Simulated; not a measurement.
**C₂H₆OSW: single points with varied inputs**

How do the results and run time of C₂H₆OSW respond when the settings are drawn wide?

Method: the settings change from run to run; program: unnamed code, Gaussian basis.

### 1 The geometry

An earlier PBE0-D4 in a triple-zeta def2 set relaxation fixed the geometry. W takes a core potential in def2 sets; no spin-orbit term is included.

11 atoms, charge 0, spin multiplicity 1.

Atoms are counted from 1 here; the program's logs count them from 0.

Bond lengths: C1–W2 2.099 Å, C1–H6 1.095 Å, C1–H7 1.093 Å, C1–H8 1.097 Å, W2–C3 2.099 Å, W2–O4 1.694 Å, W2–S5 2.131 Å, C3–H9 1.095 Å, C3–H10 1.093 Å, C3–H11 1.097 Å. Angles: W2–C1–H6 109.5°, W2–C1–H7 112.5°, W2–C1–H8 108.6°, H6–C1–H7 108.3°, H6–C1–H8 109.7°, H7–C1–H8 108.2°, C1–W2–C3 112.5°, C1–W2–O4 107.6°, C1–W2–S5 109.0°, C3–W2–O4 107.6°, C3–W2–S5 109.0°, O4–W2–S5 111.3°, W2–C3–H9 109.5°, W2–C3–H10 112.5°, W2–C3–H11 108.6°, H9–C3–H10 108.3°, H9–C3–H11 109.7°, H10–C3–H11 108.2°.

Coordinates:

```xyz
11

C    -1.7080    0.5081    0.1656
W     0.2076    0.3171   -0.6720
C     1.4712   -0.8964    0.4849
O     0.0327   -0.4227   -2.1859
S     1.0804    2.2523   -0.8531
H    -1.6308    0.9802    1.1507
H    -2.3767    1.1115   -0.4530
H    -2.1457   -0.4922    0.2690
H     1.6006   -0.4490    1.4759
H     2.4583   -1.0223    0.0335
H     1.0105   -1.8867    0.5843
```

### 2 LC-wPBE/x2c-TZVPPall

Contents of in.yaml:

```yaml
crystal:
  periodic: [false, false, false]
  atoms:
    - {symbol: C, position_ang: [-1.708006, 0.508132, 0.165614]}
    - {symbol: W, position_ang: [0.207573, 0.317115, -0.671972]}
    - {symbol: C, position_ang: [1.471227, -0.896375, 0.484859]}
    - {symbol: O, position_ang: [0.032683, -0.422701, -2.185910]}
    - {symbol: S, position_ang: [1.080351, 2.252270, -0.853086]}
    - {symbol: H, position_ang: [-1.630833, 0.980187, 1.150662]}
    - {symbol: H, position_ang: [-2.376712, 1.111471, -0.452994]}
    - {symbol: H, position_ang: [-2.145684, -0.492154, 0.269034]}
    - {symbol: H, position_ang: [1.600570, -0.448970, 1.475948]}
    - {symbol: H, position_ang: [2.458295, -1.022316, 0.033536]}
    - {symbol: H, position_ang: [1.010516, -1.886658, 0.584300]}
basis:
  gaussian: {orbitals: x2c-TZVPPall}
hamiltonian: {xc: {name: LC-wPBE}}
```

Command:

```
> dft run in.yaml --threads 4 --pin off --events-out ev --progress --plain --max-ram 11315MiB
```

Log:

```text
Functional definition: LC-wPBE
  name "LC-wPBE"
  cite "Vydrov & Scuseria, J. Chem. Phys. 125, 234109 (2006) doi:10.1063/1.2409292"
  cite "Heyd & Scuseria, J. Chem. Phys. 120, 7274 (2004) doi:10.1063/1.1668634"
  cite "Ernzerhof & Perdew, J. Chem. Phys. 109, 3313 (1998) doi:10.1063/1.476928"
  cite "Perdew, Burke & Ernzerhof, Phys. Rev. Lett. 77, 3865 (1996) doi:10.1103/PhysRevLett.77.3865"
  parent pbe
  parameter omega = 0.4/bohr
  exchange = pbe_x_sr(omega) + exact_x_lr(omega)
  correlation = pbe_c
1948 factors; their error is unknown
456 factors; integrals over basis functions are off by at most 1.6e-4 eV
mean field evaluation 1: about -454411.0306 eV, gradient 9.0e1 eV
mean field evaluation 2: about -454361.1234 eV, gradient 2.1e2 eV
mean field evaluation 4: about -454423.5409 eV, gradient 8.5e0 eV
mean field evaluation 8: about -454423.6653 eV, gradient 3.3e-1 eV
mean field evaluation 16: about -454423.6400 eV, gradient 7.5e-4 eV
mean field -454423.63998053 eV, -16699.7607498783 hartree, gradient 5.8e-5 eV, S^2 0.000000; 0 other end points of the search recorded, 0 dependent functions left out
reference -454423.63998054 eV, -16699.7607498786 hartree; 58, 58 occupied and 258, 258 virtual orbitals, 1948 factors
Total energy: -454423.63998054 eV, -16699.7607498786 hartree
Relativity: scalar
```

It took 9 s on 4 threads of Arm Neoverse V2, shared host; peak memory 0.96 GiB.

### 3 wB97X-V/def2-mTZVP

Edit in.yaml of step 2 so:

```diff
@@ -15,3 +15,4 @@
 basis:
-  gaussian: {orbitals: x2c-TZVPPall}
-hamiltonian: {xc: {name: LC-wPBE}}
+  gaussian: {orbitals: def2-mTZVP}
+hamiltonian: {xc: {name: wB97X-V}}
+output: {forces: true}
```

The command is unchanged.

Log:

```text
Functional definition: wB97X-V
  name "wB97X-V"
  cite "Mardirossian & Head-Gordon, Phys. Chem. Chem. Phys. 16, 9904 (2014) doi:10.1039/C3CP54374A"
  cite "Becke, J. Chem. Phys. 107, 8554 (1997) doi:10.1063/1.475007"
  cite "Vydrov & Van Voorhis, J. Chem. Phys. 133, 244103 (2010) doi:10.1063/1.3521275"
  parameter omega = 0.3/bohr
  parameter cx = 0.167
  parameter cx1 = 0.603
  parameter cx2 = 1.194
  parameter css0 = 0.556
  parameter css1 = -0.257
  parameter cos0 = 1.219
  parameter cos1 = -1.850
  parameter b = 6.0
  parameter c = 0.01
  exchange = spin_sum(e_x_unif_sr(omega)*poly(b97_u_x, 1 - cx, cx1, cx2)) + cx*exact_x_sr(omega) + exact_x_lr(omega)
  correlation = spin_sum(e_c_pw_same_spin*poly(b97_u_same, css0, css1))
      + integral(e_c_pw_opposite_spin*poly(b97_u_opposite, cos0, cos1)) + vv10(b, c)
1380 factors; integrals over basis functions are off by at most 1.0e-3 eV
394 factors; integrals over basis functions are off by at most 1.0e-5 eV
mean field evaluation 1: about -16868.2978 eV, gradient 7.7e1 eV
mean field evaluation 2: about -16830.2567 eV, gradient 1.7e2 eV
mean field evaluation 4: about -16879.3940 eV, gradient 7.6e0 eV
mean field evaluation 8: about -16879.6251 eV, gradient 1.0e0 eV
mean field evaluation 16: about -16879.6286 eV, gradient 8.6e-4 eV
mean field -16879.62861626 eV, -620.3149102244 hartree, gradient 4.8e-5 eV, S^2 0.000000; 0 other end points of the search recorded, 0 dependent functions left out
the calculation of the forces begins
reference -16879.62861402 eV, -620.3149101421 hartree; 28, 28 occupied and 110, 110 virtual orbitals, 1380 factors
Total energy: -16879.62861402 eV, -620.3149101421 hartree
Atom 0 at    -1.708006     0.508132     0.165614 Å, force     0.023767    -0.030543     0.009025 eV/Å
Atom 1 at     0.207573     0.317115    -0.671972 Å, force     0.050210     0.054333    -0.264769 eV/Å
Atom 2 at     1.471227    -0.896375     0.484859 Å, force    -0.039352    -0.002030     0.002762 eV/Å
Atom 3 at     0.032683    -0.422701    -2.185910 Å, force    -0.006321     0.001135     0.069023 eV/Å
Atom 4 at     1.080351     2.252270    -0.853086 Å, force     0.034895     0.078303     0.001098 eV/Å
Atom 5 at    -1.630833     0.980187     1.150662 Å, force    -0.062305     0.006420     0.032274 eV/Å
Atom 6 at    -2.376712     1.111471    -0.452994 Å, force    -0.041484     0.004122     0.015852 eV/Å
Atom 7 at    -2.145684    -0.492154     0.269034 Å, force    -0.066963     0.000294     0.029526 eV/Å
Atom 8 at     1.600570    -0.448970     1.475948 Å, force     0.040187    -0.038892     0.042563 eV/Å
Atom 9 at     2.458295    -1.022316     0.033536 Å, force     0.027833    -0.026799     0.022583 eV/Å
Atom 10 at     1.010516    -1.886658     0.584300 Å, force     0.039534    -0.046343     0.040064 eV/Å
Dipole moment:    -0.217060    -0.349797     0.623380 e Å
```

Wall time 10 s (4 threads of Arm Neoverse V2, shared host).

Largest force 0.275 eV/Å, dipole 3.59 D.

### 4 PBE-QIDH/def2-SVPD

Options: finite nuclei, a point charge of -1.00 e beside it, the search for lower states set to off.

Edit in.yaml of step 3 so:

```diff
@@ -15,4 +15,5 @@
 basis:
-  gaussian: {orbitals: def2-mTZVP}
-hamiltonian: {xc: {name: wB97X-V}}
+  gaussian: {orbitals: def2-SVPD, nuclear_model: gaussian, point_charges: [{charge: -1.00, position_ang: [6.785, 0.685, -0.868]}]}
+hamiltonian: {xc: {name: PBE-QIDH}}
+scf: {lower_state_search: off}
 output: {forces: true}
```

Launched as before.

Log:

```text
Functional definition: PBE-QIDH
  name "PBE-QIDH"
  cite "Brémond, Sancho-García, Pérez-Jiménez & Adamo, J. Chem. Phys. 141, 031101 (2014) doi:10.1063/1.4890314"
  cite "Perdew, Burke & Ernzerhof, Phys. Rev. Lett. 77, 3865 (1996) doi:10.1103/PhysRevLett.77.3865"
  parameter a = 3^(-1/3)
  parameter c = 1/3
  exchange = (1 - a)*pbe_x + a*exact_x
  correlation = (1 - c)*pbe_c + c*(mp2_os + mp2_ss)
these checks for a lower state are left out or cut short: starts, cluster_reference, orbital_swaps, neighbouring_geometries, increment
1664 factors; integrals over basis functions are off by at most 1.2e-3 eV
mean field evaluation 1: about -16838.6592 eV, gradient 6.8e1 eV
mean field evaluation 2: about -16838.8746 eV, gradient 6.8e1 eV
mean field evaluation 4: about -16847.7956 eV, gradient 1.6e1 eV
mean field evaluation 8: about -16848.3669 eV, gradient 1.6e0 eV
mean field evaluation 16: about -16848.3739 eV, gradient 2.1e-3 eV
mean field -16848.37394873 eV, -619.1663223779 hartree, gradient 9.5e-6 eV, S^2 0.000000; 0 other end points of the search recorded, 0 dependent functions left out
8 core orbitals not correlated: weight in the atoms' cores, before any rotation towards them, 1.000 or more for the frozen orbitals, at most 0.000 for the correlated occupied ones
reference -16848.37396746 eV, -619.1663230661 hartree; 20, 20 occupied and 145, 145 virtual orbitals, 1664 factors
second order -33.25859756 eV of doubles, -0.00000000 eV of singles
the calculation of the forces begins
Total energy: -16859.46016664 eV, -619.5737333716 hartree
Atom 0 at    -1.708006     0.508132     0.165614 Å, force    -0.059850     0.022649    -0.029079 eV/Å
Atom 1 at     0.207573     0.317115    -0.671972 Å, force     0.277067    -0.003441     0.845831 eV/Å
Atom 2 at     1.471227    -0.896375     0.484859 Å, force    -0.114003     0.098412    -0.117694 eV/Å
Atom 3 at     0.032683    -0.422701    -2.185910 Å, force    -0.134656    -0.306614    -0.789520 eV/Å
Atom 4 at     1.080351     2.252270    -0.853086 Å, force     0.039145     0.205505    -0.065729 eV/Å
Atom 5 at    -1.630833     0.980187     1.150662 Å, force     0.010819     0.050564     0.120565 eV/Å
Atom 6 at    -2.376712     1.111471    -0.452994 Å, force    -0.096095     0.085132    -0.065142 eV/Å
Atom 7 at    -2.145684    -0.492154     0.269034 Å, force    -0.042595    -0.116417     0.022866 eV/Å
Atom 8 at     1.600570    -0.448970     1.475948 Å, force     0.039118     0.083492     0.113865 eV/Å
Atom 9 at     2.458295    -1.022316     0.033536 Å, force     0.206757     0.035613    -0.059533 eV/Å
Atom 10 at     1.010516    -1.886658     0.584300 Å, force    -0.096695    -0.123044    -0.004715 eV/Å
Dipole moment:     0.085295    -0.285845     0.578757 e Å
Checks for a lower state left out: starts, cluster_reference, orbital_swaps, neighbouring_geometries, increment
```

Wall time 15 s (4 threads of Arm Neoverse V2, shared host); peak memory 0.65 GiB.

Largest force 0.890 eV/Å, dipole 3.13 D.

### 5 PBEsol/def2-mTZVPP

Set apart from the defaults: coordinates scaled by 0.92, high accuracy.

Contents of in.yaml:

```yaml
crystal:
  periodic: [false, false, false]
  atoms:
    - {symbol: C, position_ang: [-1.571365, 0.467481, 0.152364]}
    - {symbol: W, position_ang: [0.190967, 0.291746, -0.618214]}
    - {symbol: C, position_ang: [1.353529, -0.824665, 0.446070]}
    - {symbol: O, position_ang: [0.030068, -0.388885, -2.011037]}
    - {symbol: S, position_ang: [0.993923, 2.072089, -0.784839]}
    - {symbol: H, position_ang: [-1.500366, 0.901772, 1.058609]}
    - {symbol: H, position_ang: [-2.186575, 1.022553, -0.416754]}
    - {symbol: H, position_ang: [-1.974029, -0.452781, 0.247511]}
    - {symbol: H, position_ang: [1.472525, -0.413052, 1.357873]}
    - {symbol: H, position_ang: [2.261631, -0.940531, 0.030853]}
    - {symbol: H, position_ang: [0.929675, -1.735725, 0.537556]}
basis:
  gaussian: {orbitals: def2-mTZVPP}
hamiltonian: {xc: {name: PBEsol}}
accuracy: high
output: {forces: true}
```

The command is unchanged.

Log:

```text
Functional definition: PBEsol
  name "PBEsol"
  cite "Perdew et al., Phys. Rev. Lett. 100, 136406 (2008) doi:10.1103/PhysRevLett.100.136406"
  cite "Perdew, Burke & Ernzerhof, Phys. Rev. Lett. 77, 3865 (1996) doi:10.1103/PhysRevLett.77.3865"
  parent pbesol
  exchange = pbesol_x
  correlation = pbesol_c
3277 factors; integrals over basis functions are off by at most 5.1e-9 eV
mean field evaluation 1: about -16814.3693 eV, gradient 1.0e2 eV
mean field evaluation 2: about -16717.7107 eV, gradient 2.2e2 eV
mean field evaluation 4: about -16835.4529 eV, gradient 1.7e1 eV
mean field evaluation 8: about -16836.0700 eV, gradient 8.6e-1 eV
mean field evaluation 16: about -16836.0618 eV, gradient 1.4e-4 eV
mean field -16836.06183545 eV, -618.7138605602 hartree, gradient 6.4e-8 eV, S^2 0.000000; 0 other end points of the search recorded, 0 dependent functions left out
the calculation of the forces begins
reference -16836.06183957 eV, -618.7138607116 hartree; 28, 28 occupied and 127, 127 virtual orbitals, 3277 factors
Total energy: -16836.06183957 eV, -618.7138607116 hartree
Atom 0 at    -1.571365     0.467481     0.152364 Å, force    -0.045994     0.043077    -0.066820 eV/Å
Atom 1 at     0.190967     0.291746    -0.618214 Å, force    -1.032920    -0.260118     9.159173 eV/Å
Atom 2 at     1.353529    -0.824665     0.446070 Å, force     0.072205    -0.009670    -0.055433 eV/Å
Atom 3 at     0.030068    -0.388885    -2.011037 Å, force    -1.348539    -5.857804   -12.346453 eV/Å
Atom 4 at     0.993923     2.072089    -0.784839 Å, force     3.783248     8.346397    -0.964227 eV/Å
Atom 5 at    -1.500366     0.901772     1.058609 Å, force     0.229831     1.814083     3.677924 eV/Å
Atom 6 at    -2.186575     1.022553    -0.416754 Å, force    -2.687764     2.286896    -2.251039 eV/Å
Atom 7 at    -1.974029    -0.452781     0.247511 Å, force    -1.708855    -3.707343     0.363340 eV/Å
Atom 8 at     1.472525    -0.413052     1.357873 Å, force     0.558859     1.662683     3.713518 eV/Å
Atom 9 at     2.261631    -0.940531     0.030853 Å, force     3.826844    -0.583128    -1.593325 eV/Å
Atom 10 at     0.929675    -1.735725     0.537556 Å, force    -1.646915    -3.735072     0.363342 eV/Å
Dipole moment:    -0.209351    -0.355116     0.522928 e Å
```

Run time: 9 s. Hardware: 4 threads of Arm Neoverse V2, shared host; peak memory 0.66 GiB.

Largest force 13.732 eV/Å, dipole 3.20 D.

### 6 RPBE/x2c-TZVPPall

Options: D3(BJ) dispersion, high accuracy.

Contents of in.yaml:

```yaml
crystal:
  periodic: [false, false, false]
  atoms:
    - {symbol: C, position_ang: [-1.708006, 0.508132, 0.165614]}
    - {symbol: W, position_ang: [0.207573, 0.317115, -0.671972]}
    - {symbol: C, position_ang: [1.471227, -0.896375, 0.484859]}
    - {symbol: O, position_ang: [0.032683, -0.422701, -2.185910]}
    - {symbol: S, position_ang: [1.080351, 2.252270, -0.853086]}
    - {symbol: H, position_ang: [-1.630833, 0.980187, 1.150662]}
    - {symbol: H, position_ang: [-2.376712, 1.111471, -0.452994]}
    - {symbol: H, position_ang: [-2.145684, -0.492154, 0.269034]}
    - {symbol: H, position_ang: [1.600570, -0.448970, 1.475948]}
    - {symbol: H, position_ang: [2.458295, -1.022316, 0.033536]}
    - {symbol: H, position_ang: [1.010516, -1.886658, 0.584300]}
basis:
  gaussian: {orbitals: x2c-TZVPPall}
hamiltonian: {xc: {name: RPBE}, dispersion: d3bj}
accuracy: high
```

Launched as before.

Log:

```text
Functional definition: RPBE
  name "RPBE"
  cite "Hammer, Hansen & Nørskov, Phys. Rev. B 59, 7413 (1999) doi:10.1103/PhysRevB.59.7413"
  cite "Perdew, Burke & Ernzerhof, Phys. Rev. Lett. 77, 3865 (1996) doi:10.1103/PhysRevLett.77.3865"
  parameter kappa = 0.804
  parameter beta = 0.06672455060314922
  exchange = rpbe_x(kappa = kappa, mu = beta*pi^2/3)
  correlation = pbe_c(beta = beta)
5426 factors; integrals over basis functions are off by at most 4.0e-8 eV
mean field evaluation 1: about -454428.5952 eV, gradient 1.1e2 eV
mean field evaluation 2: about -454205.5648 eV, gradient 3.3e2 eV
mean field evaluation 4: about -454448.2959 eV, gradient 4.3e1 eV
mean field evaluation 8: about -454452.6151 eV, gradient 3.2e0 eV
mean field evaluation 16: about -454452.6205 eV, gradient 4.1e-3 eV
mean field -454452.62054491 eV, -16700.8257659756 hartree, gradient 9.6e-9 eV, S^2 0.000000; 0 other end points of the search recorded, 0 dependent functions left out
reference -454452.62055098 eV, -16700.8257661988 hartree; 58, 58 occupied and 258, 258 virtual orbitals, 5426 factors
Total energy: -454454.75593254 eV, -16700.9042400237 hartree
Relativity: scalar
```

Wall time 37 s (4 threads of Arm Neoverse V2, shared host); peak memory 3 GiB.

### 7 B3LYP/def2-mTZVP

This run has multiplicity 3, D3(BJ) dispersion.

Edit in.yaml of step 6 so:

```diff
@@ -15,4 +15,4 @@
 basis:
-  gaussian: {orbitals: x2c-TZVPPall}
-hamiltonian: {xc: {name: RPBE}, dispersion: d3bj}
-accuracy: high
+  gaussian: {orbitals: def2-mTZVP}
+magnetization: {spin_polarized: true, initial_magnetization: 2}
+hamiltonian: {xc: {name: B3LYP}, dispersion: d3bj}
```

The command is unchanged.

Log:

```text
Functional definition: B3LYP
  name "B3LYP"
  cite "Stephens, Devlin, Chabalowski & Frisch, J. Phys. Chem. 98, 11623 (1994) doi:10.1021/j100096a001"
  cite "Becke, Phys. Rev. A 38, 3098 (1988) doi:10.1103/PhysRevA.38.3098"
  cite "Lee, Yang & Parr, Phys. Rev. B 37, 785 (1988) doi:10.1103/PhysRevB.37.785"
  cite "Vosko, Wilk & Nusair, Can. J. Phys. 58, 1200 (1980) doi:10.1139/p80-159"
  parameter a0 = 0.2
  parameter ax = 0.72
  parameter ac = 0.81
  exchange = (1 - a0 - ax)*slater_x + ax*b88_x + a0*exact_x
  correlation = (1 - ac)*vwn_rpa_c + ac*lyp_c
1393 factors; their error is unknown
mean field evaluation 1: about -16862.7895 eV, gradient 6.9e1 eV
mean field evaluation 2: about -16732.9550 eV, gradient 1.7e2 eV
mean field evaluation 4: about -16881.6172 eV, gradient 1.4e1 eV
mean field evaluation 8: about -16882.4492 eV, gradient 4.5e-1 eV
mean field evaluation 16: about -16882.4638 eV, gradient 1.5e-3 eV
mean field evaluation 32: about -16882.4638 eV, gradient 2.6e-4 eV
mean field -16882.46378994 eV, -620.4191009355 hartree, gradient 4.7e-6 eV, S^2 2.007653; 7 other end points of the search recorded, 0 dependent functions left out
reference -16882.46408994 eV, -620.4191119600 hartree; 29, 27 occupied and 109, 111 virtual orbitals, 1393 factors
Total energy: -16883.01037176 eV, -620.4391874466 hartree
```

Wall time 13 s (4 threads of Arm Neoverse V2, shared host).

⟨S²⟩ 2.008.

### 8 revPBE0/def2-TZVPP

Options: multiplicity 3, coordinates scaled by 0.92, density fitting with def2-universal-jkfit, finite nuclei.

Contents of in.yaml:

```yaml
crystal:
  periodic: [false, false, false]
  atoms:
    - {symbol: C, position_ang: [-1.571365, 0.467481, 0.152364]}
    - {symbol: W, position_ang: [0.190967, 0.291746, -0.618214]}
    - {symbol: C, position_ang: [1.353529, -0.824665, 0.446070]}
    - {symbol: O, position_ang: [0.030068, -0.388885, -2.011037]}
    - {symbol: S, position_ang: [0.993923, 2.072089, -0.784839]}
    - {symbol: H, position_ang: [-1.500366, 0.901772, 1.058609]}
    - {symbol: H, position_ang: [-2.186575, 1.022553, -0.416754]}
    - {symbol: H, position_ang: [-1.974029, -0.452781, 0.247511]}
    - {symbol: H, position_ang: [1.472525, -0.413052, 1.357873]}
    - {symbol: H, position_ang: [2.261631, -0.940531, 0.030853]}
    - {symbol: H, position_ang: [0.929675, -1.735725, 0.537556]}
basis:
  gaussian: {orbitals: def2-TZVPP, fitting: {mean_field: def2-universal-jkfit}, nuclear_model: gaussian}
magnetization: {spin_polarized: true, initial_magnetization: 2}
hamiltonian: {xc: {name: revPBE0}}
```

The command is unchanged.

Log:

```text
Functional definition: revPBE0
  name "revPBE0"
  cite "Zhang & Yang, Phys. Rev. Lett. 80, 890 (1998) doi:10.1103/PhysRevLett.80.890"
  cite "Adamo & Barone, J. Chem. Phys. 110, 6158 (1999) doi:10.1063/1.478522"
  cite "Perdew, Burke & Ernzerhof, Phys. Rev. Lett. 77, 3865 (1996) doi:10.1103/PhysRevLett.77.3865"
  parameter a = 0.25
  parameter kappa = 1.245
  parameter beta = 0.06672455060314922
  exchange = (1 - a)*pbe_x(kappa = kappa, mu = beta*pi^2/3) + a*exact_x
  correlation = pbe_c(beta = beta)
690 factors; integrals over basis functions are off by at most 1.3e0 eV
mean field evaluation 1: about -16857.3462 eV, gradient 6.6e1 eV
mean field evaluation 2: about -16816.0511 eV, gradient 1.1e2 eV
mean field evaluation 4: about -16874.5491 eV, gradient 1.3e1 eV
mean field evaluation 8: about -16875.1908 eV, gradient 2.3e-1 eV
mean field evaluation 16: about -16875.1865 eV, gradient 3.6e-3 eV
mean field evaluation 32: about -16875.1725 eV, gradient 1.2e0 eV
mean field -16875.18647964 eV, -620.1516647147 hartree, gradient 1.2e-5 eV, S^2 2.009510; 6 other end points of the search recorded, 0 dependent functions left out
reference -16875.18652180 eV, -620.1516662640 hartree; 29, 27 occupied and 246, 248 virtual orbitals, 690 factors
Total energy: -16875.18652180 eV, -620.1516662640 hartree
```

Wall time 20 s (4 threads of Arm Neoverse V2, shared host); peak memory 0.65 GiB.

⟨S²⟩ 2.010.

(Part 1 of 2 ends here.)
